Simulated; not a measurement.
# MoS2: lattice vibrations and screening

Aim: for MoS2, find the equilibrium cell, relax to small forces and stress and get the zone-centre modes.

Method: DFT PBE+D3(BJ), scalar-relativistic, plane waves, PAW.

**1. The starting structure**

It takes space group P6_3/mmc (No. 194, hexagonal). Conventional cell: a = 3.169 Å, b = 3.169 Å, c = 12.324 Å, α = 90.00°, β = 90.00°, γ = 120.00°. Mo (site symmetry -6m2) is surrounded by 6 S at 2.41 Å. Around S (site symmetry 3m) lie 3 Mo at 2.41 Å.

As a file:

```cif
data_structure
_symmetry_space_group_name_H-M 'P6_3/mmc'
_symmetry_Int_Tables_number 194
_cell_length_a 3.1690
_cell_length_b 3.1690
_cell_length_c 12.3240
_cell_angle_alpha 90.000
_cell_angle_beta 90.000
_cell_angle_gamma 120.000
_cell_volume 107.18
loop_
_atom_site_label
_atom_site_type_symbol
_atom_site_symmetry_multiplicity
_atom_site_Wyckoff_symbol
_atom_site_fract_x
_atom_site_fract_y
_atom_site_fract_z
_atom_site_occupancy
Mo1 Mo 2 c 0.33333 0.66667 0.25000 1
S1 S 4 f 0.33333 0.66667 0.62300 1
```

Source of the structure: the Crystallography Open Database.

(A quick probe on a coarse mesh, which set the mesh and smearing, is not shown.)

**3. Full relaxation**

input.yaml

```yaml
crystal:
  lattice:
    - [3.169, 0.0, 0.0]
    - [-1.5845, 2.7444345046, 0.0]
    - [0.0, 0.0, 12.324]
  atoms:
    - { symbol: Mo, position: [0.3333333333, 0.6666666667, 0.25] }
    - { symbol: Mo, position: [0.6666666667, 0.3333333333, 0.75] }
    - { symbol: S, position: [0.3333333333, 0.6666666667, 0.623] }
    - { symbol: S, position: [0.6666666667, 0.3333333333, 0.123] }
    - { symbol: S, position: [0.3333333333, 0.6666666667, 0.877] }
    - { symbol: S, position: [0.6666666667, 0.3333333333, 0.377] }
basis:
  ecutwfc: 420
kpoints:
  mp_grid: { grid: [6, 6, 1] }
hamiltonian:
  xc: pbe
  dispersion: d3bj
scf:
  occupations: { method: gaussian, width: 0.02 }
output:
  forces: true
  stress: true
  eigenvalues: true
  write_density: true
  write_potential: true
  elf: true
  volumetric_format: npy
relax:
  adjacent_minimum: "off"
  f_tol: 0.005
  max_steps: 80
  cell: { stress_tol: 0.05 }
```

Run with:

```bash
> dft run input.yaml --threads 1 --pin off --max-ram 2560MiB --backend cpu --events-out ev --progress --plain --runs-dir out
```

Further runs follow: tight relaxation for the response runs; linear response at Γ.

**Question.** What will these runs give? Wanted: relaxed cell; volume; optical modes at Γ; ε∞, principal values; ε0 with the ions free; mean Born charges; LO modes for q along x.

As calculated:

```
                                 quantity                                                                        value
                             relaxed cell  a = 3.149 Å, b = 3.149 Å, c = 12.227 Å, α = 90.00°, β = 90.00°, γ = 120.00°
                     space group (0.01 Å)                                                           P6_3/mmc (No. 194)
                                   volume                                                                17.50 Å³/atom
optical modes at Γ (without the LO field)                                                               32 to 470 cm⁻¹
                     ε∞, principal values                                                           6.76, 15.33, 15.33
                    ε0 with the ions free                                                              6.8, 15.5, 15.5
                        mean Born charges                                                          Mo -0.91, S +0.46 e
                   LO modes for q along x                                                                     381 cm⁻¹
```

In words: The relaxed volume is 2.0 % smaller than at the start. The start is a reported cell, which holds thermal expansion that this zero-temperature run lacks. A measured lattice constant c of MoS2 is 12.32 Å (quoted in “Pressure coefficients for direct optical transitions in MoS2, MoSe2, WS2, and WSe2 crystals and semiconductor to metal transitions”, 2016, pmc:4877596); the calculated 12.227 Å misses it by -0.8 %. That is the cell relaxed with PBE+D3(BJ), without thermal expansion or zero-point motion. All optical modes at Γ are real, so no distortion that keeps the cell lowers the energy to second order; that says nothing of other wave vectors. The ions give 1 % of the static dielectric constant. Measured lines, each beside the nearest calculated frequency (matched by position alone): 33 measured, 32 calculated cm⁻¹; the first is 32.9 cm⁻¹ (300 K; “Stacking-Dependent Interlayer Phonons in 3R and 2H MoS2”, 2019, arxiv:1901.11230). The compound has a measured gap of 1.3 eV (indirect; 300 K; “Multiwavelength excitation Raman Scattering Analysis of bulk and 2 dimensional MoS2: Vibrational properties of atomically thin MoS2 layers”, 2015, arxiv:1506.03228); with open d or f shells and no spin polarisation, the metallic result here does not describe the real solid.

These are semilocal Kohn-Sham gaps, which aren't the measured quantity. Such gaps usually fall short of the measured ones.

**Sources of the measured values.**

From “Stacking-Dependent Interlayer Phonons in 3R and 2H MoS2”, 2019, arxiv:1901.11230, for a bulk crystal of MoS2 at 300 K: Raman line 32.9 cm⁻¹.

From “Pressure coefficients for direct optical transitions in MoS2, MoSe2, WS2, and WSe2 crystals and semiconductor to metal transitions”, 2016, pmc:4877596, for a bulk crystal of MoS2: lattice constant c 12.32 Å.

“Multiwavelength excitation Raman Scattering Analysis of bulk and 2 dimensional MoS2: Vibrational properties of atomically thin MoS2 layers”, 2015, arxiv:1506.03228 reports, for a bulk crystal of MoS2 at 300 K: band gap 1.3 eV (indirect).

Wall times: PBE+D3(BJ) single point (6 atoms), 2.4 s on one thread of Arm Neoverse V2; PBE+D3(BJ) cell relaxation (2 runs, 6 atoms), 3.4 to 9.3 s each on one thread of Arm Neoverse V2; PBE+D3(BJ) phonon run, 1.8 min on one thread of Arm Neoverse V1. This isn't a like-for-like benchmark. The hosts were shared, so the times are rough. The program was a development build.
